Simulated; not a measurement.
# MoP4: one candidate structure, part 2 of 3

Where does MoP4 go from the start given, structure reported for this formula (C2/c, No. 15)?

DFT PBE, scalar-relativistic, plane waves, PAW. The steps go on from the part before.

## 3. A loose first relaxation

File input.yaml:

```yaml
crystal:
  lattice:
    - [2.6565, -5.5695, 0.0]
    - [2.6565, 5.5695, 0.0]
    - [-2.05152, 0.0, 5.44644]
  atoms:
    - { symbol: Mo, position: [0.93759, 0.06241, 0.25] }
    - { symbol: Mo, position: [0.06241, 0.93759, 0.75] }
    - { symbol: P, position: [0.18518, 0.36236, 0.67797] }
    - { symbol: P, position: [0.63764, 0.81482, 0.82203] }
    - { symbol: P, position: [0.81482, 0.63764, 0.32203] }
    - { symbol: P, position: [0.36236, 0.18518, 0.17797] }
    - { symbol: P, position: [0.05273, 0.49503, 0.18996] }
    - { symbol: P, position: [0.50497, 0.94727, 0.31004] }
    - { symbol: P, position: [0.94727, 0.50497, 0.81004] }
    - { symbol: P, position: [0.49503, 0.05273, 0.68996] }
basis:
  ecutwfc: 420
kpoints:
  mp_grid: { grid: [4, 4, 4] }
hamiltonian:
  xc: pbe
scf:
  occupations: { method: gaussian, width: 0.1 }
  lower_state_search: "off"
output:
  forces: true
  stress: true
  eigenvalues: true
relax:
  adjacent_minimum: "off"
  f_tol: 0.04
  max_steps: 70
  cell: { stress_tol: 0.4 }
```

Launch:

```sh
$ dft run input.yaml --threads 1 --pin off --max-ram 2560MiB --backend cpu --events-out ev --progress --plain --runs-dir out
```

Log:

```text
Warning: RAYON_NUM_THREADS=1 ignored (pool sized by the plan → 1); use --threads N
Engine: dft, x86_64-unknown-linux-gnu
Pseudopotentials: kind: paw
Pseudopotential: Mo, paw, valence charge 14, recommended cutoff 420 eV (normal), Mo.paw
Pseudopotential: P, paw, valence charge 5, recommended cutoff 420 eV (normal), P.paw
Functional definition: PBE
  parameter kappa = 0.804
  parameter beta = 0.06672455060314922
  exchange = pbe_x(kappa = kappa, mu = beta*pi^2/3)
  correlation = pbe_c(beta = beta)
Crystal: 10 atoms, lattice volume = 161.164 Å³
Basis set: ecut = 420 eV, 3149 PW (Γ), exchange–correlation on 90×90×80 points (8 copies of the dense FFT grid, shifted against one another)
Bands: 44, of which v1, the nominal top of the filled ones, is band 34 counted from 1 (33 counted from 0)
Symmetry: 4 space group operations
Space group: C2/c (ITA 15), of the structure as read, at distance tolerance 5.4e-5 Å
k-points: 24 of 64
Non-local potential: Mo, projectors of the file, l = 0: 3, l = 1: 2, l = 2: 2, l = 3: 1
Non-local potential: P, projectors of the file, l = 0: 2, l = 1: 2, l = 2: 2
PAW form: soft (Blöchl's): semilocal exchange-correlation on the pseudo side does not see the compensation charge
PAW one-centre angular grid: Mo, 590 points (default); XC on 64 Gauss nodes
PAW one-centre angular grid: P, 110 points (default); XC on 64 Gauss nodes
Initial density: superposition of atomic densities (neutral atoms: chi_scale 0, normalization atom), corrected by the library's trained network
Initial wavefunctions: pseudopotential atomic-orbital guess
Functional: x = pbe(κ = 0.804, μ = 0.2195149727645171), c = pbe(β = 0.06672455060314922)
SCF iter   1: F=—  HF=-15960.815480 eV  |F-HF|=—  |Δ(HF+E_count)|=         —  Δρ=6.64e-3  dr2=6.46e-2  ethr=1.77e-3  ⟨swp⟩=8.3  Hψ=5333  notcnv=0
preconditioner: auto → Kerker (q_TF=auto, 2.363 Å⁻¹)  [metal: Δε(μ)=0.080 eV  Ē_g=8.216 eV  σ=0.100 eV  W_gap=0.43  n_scr=36 (ndim 8)  ℏωp=21.1 eV  f_vac=0.000  D(μ)=0.68/eV (n_scr^D=0)]
SCF iter   2: F=—  HF=-15960.810764 eV  |F-HF|=—  |Δ(HF+E_count)|=   4.72e-3  Δρ=3.33e-3  dr2=1.30e-2  ethr=9.50e-5  ⟨swp⟩=2.1  Hψ=1558  notcnv=0  defer=2
SCF iter   3: F=—  HF=-15960.809821 eV  |F-HF|=—  |Δ(HF+E_count)|=   9.44e-4  Δρ=6.32e-4  dr2=6.07e-4  ethr=1.91e-5  ⟨swp⟩=2.8  Hψ=1734  notcnv=0  defer=2
SCF iter   4: F=—  HF=-15960.809854 eV  |F-HF|=—  |Δ(HF+E_count)|=   3.35e-5  Δρ=1.33e-4  dr2=5.13e-5  ethr=8.92e-7  ⟨swp⟩=2.8  Hψ=1633  notcnv=0  defer=2
SCF iter   5: F=—  HF=-15960.809842 eV  |F-HF|=—  |Δ(HF+E_count)|=   1.22e-5  Δρ=3.88e-5  dr2=6.13e-6  ethr=7.54e-8  ⟨swp⟩=2.3  Hψ=1634  notcnv=0  defer=2
SCF iter   6: F=—  HF=-15960.809842 eV  |F-HF|=—  |Δ(HF+E_count)|=   3.51e-7  Δρ=1.14e-5  dr2=4.07e-7  ethr=9.01e-9  ⟨swp⟩=2.0  Hψ=1416  notcnv=0  defer=2
SCF iter   7: F=-15960.809842 eV  HF=-15960.809842 eV  |F-HF|=2.69e-9  |Δ(HF+E_count)|=   6.44e-8  Δρ=2.48e-6  dr2=1.45e-8  ethr=1.47e-10  ⟨swp⟩=11.5  Hψ=5350  notcnv=0
SCF 1 converged in 7 iterations: F = -15960.809842 eV  dr2 = 1.45e-8
relax step   1: F+E_penalty+E_count = -15960.80984238 eV  Δ(F+E_penalty+E_count) = +0.000e0 eV  max|allowed force component| = 9.965e-1 eV/Å  Δτ_max = 0.0000 Å  P = +3.645 GPa  Ω = 161.164 Å³  (7 SCF iters, dr2 threshold 1.00e-7 eV, accepted)
Crystal: 10 atoms, lattice volume = 165.924 Å³
Basis set: ecut = 420 eV, 3259 PW (Γ), exchange–correlation on 90×90×80 points (8 copies of the dense FFT grid, shifted against one another)
Initial density: handed on by an earlier stage of this run
Initial wavefunctions: those handed on with the density
iter 1 solved again at ethr=2.68e-4 eV; its pass at ethr=3.10e-3 eV (dr2=1.82e-1 eV) is discarded
SCF iter   1: F=—  HF=-15961.078548 eV  |F-HF|=—  |Δ(HF+E_count)|=         —  Δρ=1.12e-2  dr2=1.87e-1  ethr=2.68e-4  ⟨swp⟩=1.6  Hψ=5903  notcnv=0
preconditioner: auto → Kerker (q_TF=auto, 2.351 Å⁻¹)  [metal: Δε(μ)=0.078 eV  Ē_g=8.129 eV  σ=0.100 eV  W_gap=0.41  n_scr=36 (ndim 8)  ℏωp=20.8 eV  f_vac=0.000  D(μ)=0.91/eV (n_scr^D=0)]
SCF iter   2: F=—  HF=-15961.056536 eV  |F-HF|=—  |Δ(HF+E_count)|=   2.20e-2  Δρ=6.30e-3  dr2=5.42e-2  ethr=2.68e-4  ⟨swp⟩=1.2  Hψ=1061  notcnv=0
SCF iter   3: F=—  HF=-15961.047750 eV  |F-HF|=—  |Δ(HF+E_count)|=   8.79e-3  Δρ=7.70e-4  dr2=1.47e-3  ethr=7.97e-5  ⟨swp⟩=2.3  Hψ=1499  notcnv=0
SCF iter   4: F=—  HF=-15961.047731 eV  |F-HF|=—  |Δ(HF+E_count)|=   1.87e-5  Δρ=2.19e-4  dr2=1.88e-4  ethr=2.15e-6  ⟨swp⟩=2.3  Hψ=1559  notcnv=0
SCF iter   5: F=—  HF=-15961.047736 eV  |F-HF|=—  |Δ(HF+E_count)|=   4.60e-6  Δρ=6.18e-5  dr2=1.47e-5  ethr=2.77e-7  ⟨swp⟩=2.1  Hψ=1525  notcnv=0
SCF iter   6: F=—  HF=-15961.047738 eV  |F-HF|=—  |Δ(HF+E_count)|=   2.22e-6  Δρ=2.00e-5  dr2=1.25e-6  ethr=2.16e-8  ⟨swp⟩=2.0  Hψ=1516  notcnv=0
SCF iter   7: F=-15961.047739 eV  HF=-15961.047739 eV  |F-HF|=5.20e-10  |Δ(HF+E_count)|=   2.78e-7  Δρ=4.68e-6  dr2=5.20e-8  ethr=1.47e-9  ⟨swp⟩=8.7  Hψ=4741  notcnv=0
SCF 2 converged in 7 iterations: F = -15961.047739 eV  dr2 = 5.20e-8
relax step   2: F+E_penalty+E_count = -15961.04773854 eV  Δ(F+E_penalty+E_count) = -2.379e-1 eV  max|allowed force component| = 4.753e-1 eV/Å  Δτ_max = 0.1014 Å  P = -1.854 GPa  Ω = 165.924 Å³  energy of the carried Pulay correction = -9.055e-4 eV  (7 SCF iters, dr2 threshold 1.00e-6 eV, accepted)
Crystal: 10 atoms, lattice volume = 164.685 Å³
Basis set: ecut = 420 eV, 3227 PW (Γ), exchange–correlation on 90×90×80 points (8 copies of the dense FFT grid, shifted against one another)
iter 1 solved again at ethr=2.80e-5 eV; its pass at ethr=3.10e-3 eV (dr2=1.91e-2 eV) is discarded
SCF iter   1: F=—  HF=-15961.100733 eV  |F-HF|=—  |Δ(HF+E_count)|=         —  Δρ=4.58e-3  dr2=1.92e-2  ethr=2.80e-5  ⟨swp⟩=2.2  Hψ=5618  notcnv=0
preconditioner: auto → Resta (q_TF=auto, 2.354 Å⁻¹)  ε∞=7.5  [insulator: Δε(μ)=0.107 eV  Ē_g=8.160 eV  σ=0.100 eV  W_gap=0.54  n_scr=36 (ndim 8)  ℏωp=20.9 eV  f_vac=0.000  D(μ)=0.76/eV (n_scr^D=0)  ε∞_Penn≈7.5]
SCF iter   2: F=—  HF=-15961.097924 eV  |F-HF|=—  |Δ(HF+E_count)|=   2.81e-3  Δρ=2.59e-3  dr2=6.11e-3  ethr=2.80e-5  ⟨swp⟩=1.1  Hψ=1061  notcnv=0
SCF iter   3: F=—  HF=-15961.096928 eV  |F-HF|=—  |Δ(HF+E_count)|=   9.96e-4  Δρ=1.87e-4  dr2=4.58e-5  ethr=8.99e-6  ⟨swp⟩=2.6  Hψ=1819  notcnv=0
SCF iter   4: F=—  HF=-15961.096922 eV  |F-HF|=—  |Δ(HF+E_count)|=   5.84e-6  Δρ=3.80e-5  dr2=2.75e-6  ethr=6.74e-8  ⟨swp⟩=2.7  Hψ=1934  notcnv=0
iter 5 did not close the SCF: its close was put off for the readings that it lacked (scf_convergence_deferred on its scf_iter line)
SCF iter   5: F=-15961.096924 eV  HF=-15961.096924 eV  |F-HF|=6.99e-8  |Δ(HF+E_count)|=   1.37e-6  Δρ=8.83e-6  dr2=1.83e-7  ethr=4.04e-9  ⟨swp⟩=2.2  Hψ=1557  notcnv=0
SCF iter   6: F=-15961.096924 eV  HF=-15961.096924 eV  |F-HF|=6.61e-9  |Δ(HF+E_count)|=   1.10e-7  Δρ=2.21e-6  dr2=1.14e-8  ethr=2.69e-10  ⟨swp⟩=5.5  Hψ=4640  notcnv=0
SCF 3 converged in 6 iterations: F = -15961.096924 eV  dr2 = 1.14e-8
relax step   3: F+E_penalty+E_count = -15961.09692363 eV  Δ(F+E_penalty+E_count) = -4.919e-2 eV  max|allowed force component| = 9.699e-2 eV/Å  Δτ_max = 0.0362 Å  P = -0.547 GPa  Ω = 164.685 Å³  energy of the carried Pulay correction = -6.722e-4 eV  (6 SCF iters, dr2 threshold 1.00e-6 eV, accepted)
Crystal: 10 atoms, lattice volume = 164.085 Å³
Basis set: ecut = 420 eV, 3213 PW (Γ), exchange–correlation on 90×90×80 points (8 copies of the dense FFT grid, shifted against one another)
iter 1 solved again at ethr=1.47e-6 eV; its pass at ethr=3.10e-3 eV (dr2=1.00e-3 eV) is discarded
SCF iter   1: F=—  HF=-15961.101079 eV  |F-HF|=—  |Δ(HF+E_count)|=         —  Δρ=9.07e-4  dr2=1.05e-3  ethr=1.47e-6  ⟨swp⟩=3.0  Hψ=5506  notcnv=0
preconditioner: auto → Resta (q_TF=auto, 2.356 Å⁻¹)  ε∞=7.5  [insulator: Δε(μ)=0.103 eV  Ē_g=8.189 eV  σ=0.100 eV  W_gap=0.53  n_scr=36 (ndim 8)  ℏωp=20.9 eV  f_vac=0.000  D(μ)=0.68/eV (n_scr^D=0)  ε∞_Penn≈7.5]
SCF iter   2: F=—  HF=-15961.100965 eV  |F-HF|=—  |Δ(HF+E_count)|=   1.14e-4  Δρ=5.10e-4  dr2=2.82e-4  ethr=1.47e-6  ⟨swp⟩=1.2  Hψ=1062  notcnv=0
SCF iter   3: F=—  HF=-15961.100919 eV  |F-HF|=—  |Δ(HF+E_count)|=   4.67e-5  Δρ=5.52e-5  dr2=4.16e-6  ethr=4.14e-7  ⟨swp⟩=2.4  Hψ=1622  notcnv=0
iter 4 did not close the SCF: its close was put off for the readings that it lacked (scf_convergence_deferred on its scf_iter line)
SCF iter   4: F=-15961.100919 eV  HF=-15961.100919 eV  |F-HF|=7.42e-8  |Δ(HF+E_count)|=   4.39e-7  Δρ=1.28e-5  dr2=2.99e-7  ethr=6.12e-9  ⟨swp⟩=2.5  Hψ=1802  notcnv=0
iter 5 did not close the SCF: its close was put off for the readings that it lacked (scf_convergence_deferred on its scf_iter line)
SCF iter   5: F=-15961.100919 eV  HF=-15961.100919 eV  |F-HF|=8.27e-9  |Δ(HF+E_count)|=   1.32e-7  Δρ=3.02e-6  dr2=1.35e-8  ethr=4.39e-10  ⟨swp⟩=2.3  Hψ=1624  notcnv=0
SCF iter   6: F=-15961.100919 eV  HF=-15961.100919 eV  |F-HF|=2.69e-10  |Δ(HF+E_count)|=   1.05e-8  Δρ=5.80e-7  dr2=6.57e-10  ethr=1.99e-11  ⟨swp⟩=3.5  Hψ=3600  notcnv=0
SCF 4 converged in 6 iterations: F = -15961.100919 eV  dr2 = 6.57e-10
relax step   4: F+E_penalty+E_count = -15961.10091927 eV  Δ(F+E_penalty+E_count) = -3.996e-3 eV  max|allowed force component| = 2.505e-2 eV/Å  Δτ_max = 0.0094 Å  P = +0.097 GPa  Ω = 164.085 Å³  energy of the carried Pulay correction = -5.587e-4 eV  (6 SCF iters, dr2 threshold 1.00e-6 eV, accepted)
Initial wavefunctions: pseudopotential atomic-orbital guess (no wavefunctions were taken with the density)
iter 1 solved again at ethr=2.11e-6 eV; its pass at ethr=3.10e-3 eV (dr2=1.43e-3 eV) is discarded
SCF iter   1: F=—  HF=-15961.101518 eV  |F-HF|=—  |Δ(HF+E_count)|=         —  Δρ=5.64e-5  dr2=2.11e-7  ethr=2.11e-6  ⟨swp⟩=3.0  Hψ=7807  notcnv=0
eigensolver tolerance schedule: the retry pair's looser diagonalisation over-reported the residual by 6792.24 of it (diagonalisation noise at an unbounded share of the residual, at the tolerance the schedule requests for it); recorded, not acted on — ethr = c·dr2/N_el stays at c = 1.0e-1
preconditioner: auto → Resta (q_TF=auto, 2.356 Å⁻¹)  ε∞=7.5  [insulator: Δε(μ)=0.102 eV  Ē_g=8.188 eV  σ=0.100 eV  W_gap=0.53  n_scr=36 (ndim 8)  ℏωp=20.9 eV  f_vac=0.000  D(μ)=0.69/eV (n_scr^D=0)  ε∞_Penn≈7.5]
SCF iter   2: F=—  HF=-15961.101526 eV  |F-HF|=—  |Δ(HF+E_count)|=   7.90e-6  Δρ=2.86e-5  dr2=5.15e-8  ethr=3.10e-10  ⟨swp⟩=3.6  Hψ=2494  notcnv=0
iter 3 did not close the SCF: its close was put off for the readings that it lacked (scf_convergence_deferred on its scf_iter line)
SCF iter   3: F=-15961.101535 eV  HF=-15961.101535 eV  |F-HF|=1.87e-8  |Δ(HF+E_count)|=   8.72e-6  Δρ=1.65e-6  dr2=1.67e-9  ethr=7.58e-11  ⟨swp⟩=2.5  Hψ=1876  notcnv=0
iter 4 did not close the SCF: its close was put off for the readings that it lacked (scf_convergence_deferred on its scf_iter line)
SCF iter   4: F=-15961.101535 eV  HF=-15961.101535 eV  |F-HF|=3.27e-11  |Δ(HF+E_count)|=   1.97e-8  Δρ=3.11e-7  dr2=1.44e-10  ethr=2.45e-12  ⟨swp⟩=2.6  Hψ=1517  notcnv=0
iter 5 did not close the SCF: its close was put off for the readings that it lacked (scf_convergence_deferred on its scf_iter line)
SCF iter   5: F=-15961.101535 eV  HF=-15961.101535 eV  |F-HF|=3.64e-12  |Δ(HF+E_count)|=  4.73e-11  Δρ=3.83e-8  dr2=2.40e-12  ethr=1.00e-12  ⟨swp⟩=1.0  Hψ=1056  notcnv=0
SCF iter   6: F=-15961.101535 eV  HF=-15961.101535 eV  |F-HF|=0.00e0  |Δ(HF+E_count)|=  3.64e-12  Δρ=1.34e-8  dr2=4.81e-13  ethr=1.00e-12  ⟨swp⟩=4.3  Hψ=3221  notcnv=0
SCF 5 converged in 6 iterations: F = -15961.101535 eV  dr2 = 4.81e-13
relax step   5: F+E_penalty+E_count = -15961.10153453 eV  Δ(F+E_penalty+E_count) = -6.153e-4 eV  max|allowed force component| = 2.505e-2 eV/Å  Δτ_max = 0.0000 Å  P = +0.102 GPa  Ω = 164.085 Å³  stress off target by 2.63e-1 GPa  SCF on the basis re-selected at this cell (its energy is not comparable with the rows above)  (6 SCF iters)
basis re-selected at this cell: Δ(F+E_penalty+E_count) = -6.153e-4 eV, ΔP = +0.006 GPa vs the last step (what re-selecting the basis moved, of the pressure what is left beyond the Pulay correction that the steps carried, after the strain that the cell walked since its last selection, with what the two solves' SCF thresholds leave and, on support functions, any second-order correction that the steps lacked; it is no measure of the basis error at this ecutwfc). This SCF's stress stands 2.63e-1 GPa from its target on what of the cell is left free (relax.cell.stress_tol is 4.00e-1 GPa) and its largest allowed force component is 2.51e-2 eV/Å (relax.f_tol is 4.00e-2 eV/Å): within both
SCF converged after 6 iterations
Free energy (F): -15961.101535 eV
Harris-Foulkes:  -15961.101535 eV  (|F-HF|=0.00e0)
Internal energy: -15961.098088 eV  (E = F + TS)
E sigma→0 (E₀):  -15961.099811 eV
Entropy (-TS):   -0.003447 eV (-0.345 meV/atom)
Fermi energy:    11.669421 eV
--- Per-component energies (eV) ---
  E_band       = -197.386517
  E_kinetic    = 1458.229985
  E_local      = -3280.596205  (includes V_loc(G=0)·N_el)
  E_nonlocal   = 553.567844
  E_hartree    = 1186.022989
  E_xc         = -864.814085
  E_vxc        = -952.361806  (∫ρ·V_xc dr)
  E_paw        = -10957.303547  (= ΣΔE_a)
  E_vpaw       = -348.272401  (= ΣTr[D̂ρ^β])
  E_aug_tail   = 0.000118  (compensation charges beyond the density's cutoff)
  E_ewald      = -4056.205186
  E_smearing   = -0.003447  (= −TS)
  E_closure    = 0.000000  (closes the sum)
  Σ components = -15961.101535   (vs F -15961.101535, Δ=0.00e0)
--- Forces (eV/Å), atoms counted from 1 ---
  atom   1  Mo     0.00000000    -0.01817906    -0.00000000
  atom   2  Mo     0.00000000     0.01817906     0.00000000
  atom   3  P     -0.00711705     0.00212743     0.02505110
  atom   4  P      0.00711705     0.00212743    -0.02505110
  atom   5  P      0.00711705    -0.00212743    -0.02505110
  atom   6  P     -0.00711705    -0.00212743     0.02505110
  atom   7  P      0.01102638     0.01162346    -0.00439226
  atom   8  P     -0.01102638     0.01162346     0.00439226
  atom   9  P     -0.01102638    -0.01162346     0.00439226
  atom  10  P      0.01102638    -0.01162346    -0.00439226
  max |Σ_I F_I| component: 1.39e-17 eV/Å
--- Stress (GPa, compression-positive) ---
        0.157706      -0.000000       0.119048
       -0.000000       0.020267       0.000000
        0.119048       0.000000       0.129150
  P = ⅓ Tr σ = 0.1024 GPa (1.024 kbar)
--- Band table (eV; the first three rows and the last of 24) ---
  k-point 0: bands = ["-49.2821", "-49.2655", "-23.6486", "-23.4706", "-23.4430", "-23.4257", "-23.3466", "-23.3290", "-4.3197", "-1.8949", "-0.5713", "-0.2538", "0.5001", "0.9771", "2.1953", "4.1635", "4.4429", "4.9819", "4.9829", "5.5075", "6.0259", "6.5696", "6.8193", "6.9319", "7.4109", "7.8748", "8.0437", "8.2159", "8.4056", "9.0203", "10.5990", "11.0456", "11.0928", "11.4285", "11.9782", "12.0518", "12.8568", "13.8718", "13.9626", "14.1517", "14.1808", "15.1042", "15.1378", "15.1636"]
  k-point 1: bands = ["-49.2796", "-49.2679", "-23.6278", "-23.5114", "-23.4247", "-23.4222", "-23.3453", "-23.3325", "-4.0760", "-2.4581", "-0.5299", "-0.3116", "0.6584", "0.9603", "2.6769", "3.8354", "4.5114", "4.9421", "5.0627", "5.8317", "6.2332", "6.3362", "6.7793", "7.1072", "7.3036", "7.4600", "7.8287", "8.3589", "9.0904", "9.2256", "9.8016", "10.0845", "11.2058", "11.7756", "12.2974", "12.5140", "13.0337", "13.5887", "13.7005", "13.9037", "14.2963", "14.6753", "15.1184", "15.1216"]
  k-point 2: bands = ["-49.2738", "-49.2738", "-23.5745", "-23.5745", "-23.4176", "-23.4176", "-23.3401", "-23.3401", "-3.3922", "-3.3922", "-0.4197", "-0.4197", "0.8263", "0.8263", "3.5151", "3.5151", "4.5858", "4.5858", "5.2571", "5.2571", "6.6951", "6.6951", "7.0437", "7.0437", "7.4972", "7.4972", "7.9440", "7.9440", "9.0552", "9.0552", "9.4514", "9.4514", "11.4494", "11.4494", "12.8219", "12.8219", "13.3931", "13.3931", "13.7800", "13.7800", "14.2673", "14.2673", "14.8983", "14.8983"]
  k-point 23: bands = ["-49.2738", "-49.2738", "-23.5748", "-23.5748", "-23.4176", "-23.4176", "-23.3402", "-23.3402", "-3.1842", "-3.1842", "-0.7409", "-0.7409", "0.6493", "0.6493", "3.2253", "3.2253", "4.5484", "4.5484", "5.9196", "5.9196", "6.6903", "6.6903", "6.8639", "6.8639", "8.3110", "8.3110", "8.8907", "8.8907", "9.1290", "9.1290", "9.3211", "9.3211", "10.1012", "10.1012", "12.9035", "12.9035", "12.9721", "12.9721", "13.4002", "13.4002", "14.2405", "14.2405", "14.6663", "14.6663"]
--- Relaxed structure (4 steps of the walk, 4 accepted, 1 SCFs on fresh bases) ---
  F+E_penalty+E_count = -15961.10153453 eV   max|allowed force component| = 2.505e-2 eV/Å   (the final SCF, on the basis selected at the relaxed cell)
  cell:  # Å, volume = 164.0846 Å³
    - [2.6700674722361954, -5.603706986189549, -0.0038997856380748003]
    - [2.6700674722361954, 5.603706986189549, -0.0038997856380747838]
    - [-2.0699931372605445, 8.850936261537959e-18, 5.486301073249342]
  atoms:
    - { symbol: Mo, position: [0.9409064208776797, 0.059093579122320425, 0.25] }
    - { symbol: Mo, position: [0.059093579122320494, 0.9409064208776798, 0.7500000000000001] }
    - { symbol: P, position: [0.18401536550376524, 0.3729520751094299, 0.6823533744455719] }
    - { symbol: P, position: [0.6270479248905702, 0.8159846344962348, 0.8176466255544279] }
    - { symbol: P, position: [0.8159846344962348, 0.6270479248905702, 0.31764662555442785] }
    - { symbol: P, position: [0.37295207510942996, 0.1840153655037653, 0.1823533744455721] }
    - { symbol: P, position: [0.055277323660676114, 0.4990088787241398, 0.1892892733627089] }
    - { symbol: P, position: [0.5009911212758604, 0.9447226763393239, 0.31071072663729105] }
    - { symbol: P, position: [0.9447226763393242, 0.5009911212758605, 0.8107107266372912] }
    - { symbol: P, position: [0.49900887872413985, 0.05527732366067617, 0.689289273362709] }
```

Wall time 30 s (1 thread of Intel Xeon 6975P-C (Granite Rapids), shared host); peak memory 0.55 GiB.

Relaxation path:

| step | E - E(step 1) (eV/cell) | largest force component (eV/Å) | pressure (GPa) | volume (Å³) |
| --- | --- | --- | --- | --- |
| 1 | 0.0000 | 0.9965 | 3.64 | 161.16 |
| 2 | -0.2379 | 0.4753 | -1.85 | 165.92 |
| 3 | -0.2871 | 0.0970 | -0.55 | 164.68 |
| 4 | -0.2911 | 0.0251 | 0.10 | 164.08 |
| 5 | -0.2917 | 0.0251 | 0.10 | 164.08 |

Step 1 is the start. Step 5 repeats the geometry before it on a plane-wave basis chosen anew for that cell, so its energy need not be comparable with the rows above.

Lengths and angles in the start's conventional setting:

|  | before | after | change |
| --- | --- | --- | --- |
| a (Å) | 5.313 | 5.340 | +0.5 % |
| b (Å) | 11.139 | 11.207 | +0.6 % |
| c (Å) | 5.820 | 5.864 | +0.8 % |
| β (°) | 110.64 | 110.76 | +0.1 % |
| volume (Å³/atom) | 16.12 | 16.41 | +1.8 % |
| shortest distance (Å) | 2.230 | 2.213 | -0.8 % |
| space group (0.01 Å) | C2/c | C2/c | same |

The run keeps the 4 symmetry operations of the start, so it could not have lowered the symmetry.

(Continued in part 3 of 3.)
